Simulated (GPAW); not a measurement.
# MgAl2Si2 (P-3m1) in GPAW: further runs, part 2 of 2

GPAW 26.7.0. Earlier steps stand in the parts before.

**3. Relaxation of cell and atoms, PBEsol, target pressure 30 GPa, at which the enthalpy is minimised**

File run.py:

```python
from ase import Atoms
from ase.filters import FrechetCellFilter
from ase.io import write
from ase.optimize import BFGS
from ase.units import GPa
from gpaw import GPAW, PW, setup_paths

setup_paths.insert(0, '.')

atoms = Atoms(['Si', 'Si', 'Al', 'Al', 'Mg'],
              cell=[[4.0833765636, 0.0, 0.0],
                    [-2.0416882818, 3.5363078373, 0.0],
                    [0.0, 0.0, 6.679463]],
              scaled_positions=[[0.6666666667, 0.3333333333, 0.756335],
                                [0.3333333333, 0.6666666667, 0.243665],
                                [0.6666666667, 0.3333333333, 0.365298],
                                [0.3333333333, 0.6666666667, 0.634702],
                                [0.0, 0.0, 0.0]],
              pbc=True)

calc = GPAW(mode=PW(800),
            xc='PBEsol',
            kpts={'size': (5, 5, 3), 'gamma': True},
            occupations={'name': 'fermi-dirac', 'width': 0.05},
            nbands=24,
            convergence={'density': 1e-05, 'forces': 0.0001},
            maxiter=150,
            txt='gpaw.txt')
atoms.calc = calc
opt = BFGS(FrechetCellFilter(atoms, scalar_pressure=30 * GPa), trajectory='relax.traj', logfile='-')
done = opt.run(fmax=0.02, steps=60)
calc.write('gs.gpw')
write('result.traj', atoms)
print('Converged:', done)
print('Cell:', atoms.cell.cellpar().round(4))
print('Volume:', round(atoms.get_volume(), 4))
print(atoms.get_scaled_positions().round(5))
```

Potentials or basis: PAW data sets generated in the run's folder for this functional, pw.

Launch:

```bash
> gpaw-setup -f PBEsol Al Mg Si
> OMP_NUM_THREADS=1 python run.py
```

gpaw.txt:

```text
__  _  _
 | _ |_)|_||  |
 |__||  | ||/\| - 26.7.0

Input parameters:
  mode=PW(ecut=800.0),
  convergence={'density': 1e-05, 'forces': 0.0001},
  kpts=MonkhorstPack(size=(5, 5, 3), gamma=True),
  maxiter=150,
  nbands=24,
  occupations=Occupations(name='fermi-dirac', width=0.05),
  xc=XC(name='PBEsol')

Diagonalizing LCAO Hamiltonian
Converting LCAO to pw mode

             Si
         Al

         Si  Al

       Mg

Atoms  # Å, Bohr magnetons
|   | symbol |         x |        y |        z |    initial magnetic moments |
|---|--------|-----------|----------|----------|-----------------------------|
| 0 |     Si |  2.041688 | 1.178769 | 5.051912 | ( 0.0000,  0.0000,  0.0000) |
| 1 |     Si | -0.000000 | 2.357539 | 1.627551 | ( 0.0000,  0.0000,  0.0000) |
| 2 |     Al |  2.041688 | 1.178769 | 2.439994 | ( 0.0000,  0.0000,  0.0000) |
| 3 |     Al | -0.000000 | 2.357539 | 4.239469 | ( 0.0000,  0.0000,  0.0000) |
| 4 |     Mg |  0.000000 | 0.000000 | 0.000000 | ( 0.0000,  0.0000,  0.0000) |

Unit cell  # Å
| periodic |         x |        y |        z |  lengths |     angles |
|----------|-----------|----------|----------|----------|------------|
|      yes |  4.083377 | 0.000000 | 0.000000 | 4.083377 |  90.000000 |
|      yes | -2.041688 | 3.536308 | 0.000000 | 4.083377 |  90.000000 |
|      yes |  0.000000 | 0.000000 | 6.679463 | 6.679463 | 120.000000 |

Number of symmetries: 12
Symmetry operations  # r_c * U_cc + t_c -> r_c
|    | kind |            matrix            |
|----|------|------------------------------|
|  0 |  σ   |  1, 1, 0,  0,-1, 0,  0, 0, 1 |
|  1 |  S6  |  1, 1, 0, -1, 0, 0,  0, 0,-1 |
|  2 |  E   |  1, 0, 0,  0, 1, 0,  0, 0, 1 |
|  3 |  C2  |  1, 0, 0, -1,-1, 0,  0, 0,-1 |
|  4 |  C2  |  0, 1, 0,  1, 0, 0,  0, 0,-1 |
|  5 |  C3  |  0, 1, 0, -1,-1, 0,  0, 0, 1 |
|  6 |  S6  |  0,-1, 0,  1, 1, 0,  0, 0,-1 |
|  7 |  σ   |  0,-1, 0, -1, 0, 0,  0, 0, 1 |
|  8 |  σ   | -1, 0, 0,  1, 1, 0,  0, 0, 1 |
[... 494 lines left out ...]
| -0.010949 |  0.000000 | 0.000000 |
|  0.000000 | -0.010949 | 0.000000 |
|  0.000000 |  0.000000 | 0.000848 |

Forces  # eV/Ang
|        x |        y |        z |
|----------|----------|----------|
| -0.00000 | -0.00000 |  0.11630 |  # Si   0
|  0.00000 |  0.00000 | -0.11630 |  # Si   1
|  0.00000 |  0.00000 |  0.02328 |  # Al   2
|  0.00000 |  0.00000 | -0.02328 |  # Al   3
|  0.00000 |  0.00000 |  0.00000 |  # Mg   4
[... 8 lines left out ...]
       Mg

Atoms  # Å, Bohr magnetons
|   | symbol |         x |        y |        z |    initial magnetic moments |
|---|--------|-----------|----------|----------|-----------------------------|
| 0 |     Si |  1.945767 | 1.123389 | 4.806463 | ( 0.0000,  0.0000,  0.0000) |
| 1 |     Si | -0.000000 | 2.246778 | 1.540627 | ( 0.0000,  0.0000,  0.0000) |
| 2 |     Al |  1.945767 | 1.123389 | 2.320065 | ( 0.0000,  0.0000,  0.0000) |
| 3 |     Al | -0.000000 | 2.246778 | 4.027025 | ( 0.0000,  0.0000,  0.0000) |
| 4 |     Mg |  0.000000 | 0.000000 | 0.000000 | ( 0.0000,  0.0000,  0.0000) |
[... 1350 lines left out ...]
Atoms  # Å, Bohr magnetons
|   | symbol |         x |         y |        z |    initial magnetic moments |
|---|--------|-----------|-----------|----------|-----------------------------|
| 0 |     Si |  1.873136 |  1.081456 | 4.654349 | ( 0.0000,  0.0000,  0.0000) |
| 1 |     Si | -0.000000 |  2.162912 | 1.286827 | ( 0.0000,  0.0000,  0.0000) |
| 2 |     Al |  1.873136 |  1.081456 | 2.196838 | ( 0.0000,  0.0000,  0.0000) |
| 3 |     Al | -0.000000 |  2.162912 | 3.744338 | ( 0.0000,  0.0000,  0.0000) |
| 4 |     Mg | -0.000000 | -0.000000 | 0.000000 | ( 0.0000,  0.0000,  0.0000) |

Unit cell  # Å
| periodic |         x |        y |        z |  lengths |     angles |
|----------|-----------|----------|----------|----------|------------|
|      yes |  3.746273 | 0.000000 | 0.000000 | 3.746273 |  90.000000 |
|      yes | -1.873136 | 3.244367 | 0.000000 | 3.746273 |  90.000000 |
|      yes | -0.000000 | 0.000000 | 5.941176 | 5.941176 | 120.000000 |

Number of symmetries: 12
Symmetry operations  # r_c * U_cc + t_c -> r_c
|    | kind |            matrix            |
|----|------|------------------------------|
|  0 |  σ   |  1, 1, 0,  0,-1, 0,  0, 0, 1 |
|  1 |  S6  |  1, 1, 0, -1, 0, 0,  0, 0,-1 |
|  2 |  E   |  1, 0, 0,  0, 1, 0,  0, 0, 1 |
|  3 |  C2  |  1, 0, 0, -1,-1, 0,  0, 0,-1 |
|  4 |  C2  |  0, 1, 0,  1, 0, 0,  0, 0,-1 |
|  5 |  C3  |  0, 1, 0, -1,-1, 0,  0, 0, 1 |
|  6 |  S6  |  0,-1, 0,  1, 1, 0,  0, 0,-1 |
|  7 |  σ   |  0,-1, 0, -1, 0, 0,  0, 0, 1 |
|  8 |  σ   | -1, 0, 0,  1, 1, 0,  0, 0, 1 |
[... 2593 lines left out ...]
SCF iterations
|iter     | |      energy | eigst |  dens |force |
|---------|-|-------------|-------|-------|------|
|iter:   1| |  -19.782590 | -3.34 |       |      |
|iter:   2| |  -19.782174 | -5.46 | -2.54 |      |
|iter:   3| |  -19.781533c| -5.22 | -2.64 |      |
|iter:   4| |  -19.781526c| -7.23 | -3.42 |      |
|iter:   5| |  -19.781526c| -7.26 | -3.67 |      |
|iter:   6| |  -19.781526c| -7.80c| -4.48 |      |
|iter:   7| |  -19.781526c| -8.19c| -5.09c|      |
|iter:   8| |  -19.781526c| -9.09c| -5.66c|-3.97 |
|iter:   9| |  -19.781526c| -9.75c| -6.37c|-4.61c|

Converged in 9 steps
Energy contributions relative to reference atoms: (reference = -34361.334206)

Energy contributions:
  Kinetic:          75.348614
  Coulomb:         -55.356862
  Zero:             -0.114935
  External:          0.000000
  Xc:              -39.649636
  Entropy:          -0.017416
  Spinorbit:         0.000000
  ----------------------------
  Free energy:     -19.790234
  Extrapolated:    -19.781526
[... 37 lines left out ...]
Forces  # eV/Ang
|        x |        y |        z |
|----------|----------|----------|
|  0.00000 |  0.00000 |  0.00463 |  # Si   0
|  0.00000 |  0.00000 | -0.00463 |  # Si   1
| -0.00000 |  0.00000 |  0.00484 |  # Al   2
|  0.00000 | -0.00000 | -0.00484 |  # Al   3
|  0.00000 | -0.00000 |  0.00000 |  # Mg   4

# Writing to gs.gpw (mode='')
```

stdout:

```text
Step          Energy          fmax
BFGS:    0       -3.376148        3.864396
BFGS:    1       -3.952292        3.513128
BFGS:    2       -5.453829        2.081109
BFGS:    3       -6.030015        1.126380
BFGS:    4       -6.076190        1.012630
BFGS:    5       -6.185588        0.532204
[... 9 lines left out ...]
BFGS:   15       -6.265502        0.056487
BFGS:   16       -6.265877        0.006135
Converged: True
Cell: [  3.7996   3.7996   5.777   90.      90.     120.    ]
Volume: 72.228
[[0.66667 0.33333 0.78185]
 [0.33333 0.66667 0.21815]
 [0.66667 0.33333 0.36282]
 [0.33333 0.66667 0.63718]
 [0.      0.      0.     ]]
```

It took 5.3 min on 1 thread of Arm Neoverse V1, shared host; peak memory 0.3 GiB.

What came out:

```
Free energy                                            : -19.7902 eV
Relaxed volume                                         : 14.45 Å³/atom
Relaxed cell                                           : a = 3.800 Å, b = 3.800 Å, c = 5.777 Å, α = 90.00°, β = 90.00°, γ = 120.00°
Space group after relaxing (to 0.05 Å)                 : P-3m1 (No. 164)
Energy change on relaxing (the enthalpy is what falls) : +329.3 meV/atom
Ionic steps                                            : 17
Pressure after relaxing                                : 30.1 GPa
Largest force after relaxing                           : 0.005 eV/Å
Band gap on the k mesh                                 : none (metal or under the smearing width)
```

Forces on the atoms (eV/Å):
```
Si   0.000  0.000  0.005
Si   0.000  0.000 -0.005
Al   0.000  0.000  0.005
Al   0.000  0.000 -0.005
Mg   0.000  0.000  0.000
```

The path:
```tsv
step	energy change (eV)	largest force (eV/Å)	pressure (GPa)	volume (Å³)
1	0.0000	0.0180	-1.28	96.45
2	-0.0039	0.1163	1.12	93.39
3	0.3938	0.6736	12.76	83.24
4	1.4718	1.2337	29.19	74.43
5	1.6186	1.1161	31.13	73.40
6	1.8450	0.4421	33.46	71.61
7	1.7941	0.1935	32.10	71.69
8	1.6838	0.1647	30.32	72.21
9	1.6289	0.1813	29.55	72.48
10	1.5891	0.1329	29.05	72.66
11	1.6023	0.2164	29.30	72.57
12	1.6393	0.2663	29.87	72.36
13	1.6824	0.2685	30.52	72.11
14	1.7216	0.2115	31.12	71.87
15	1.7197	0.1017	31.12	71.85
16	1.6771	0.0420	30.51	72.07
17	1.6466	0.0048	30.06	72.23
```

Final structure:
```
CELL_PARAMETERS angstrom
3.79959 0.00000 0.00000
-1.89979 3.29054 0.00000
0.00000 0.00000 5.77700
ATOMIC_POSITIONS crystal
Si 0.66667 0.33333 0.78185
Si 0.33333 0.66667 0.21815
Al 0.66667 0.33333 0.36282
Al 0.33333 0.66667 0.63718
Mg 0.00000 0.00000 0.00000
```

Caveat: the real-space grid changes only in steps as the cell moves; the volume moved by over 15 % at a fixed basis, so the end points are rough.
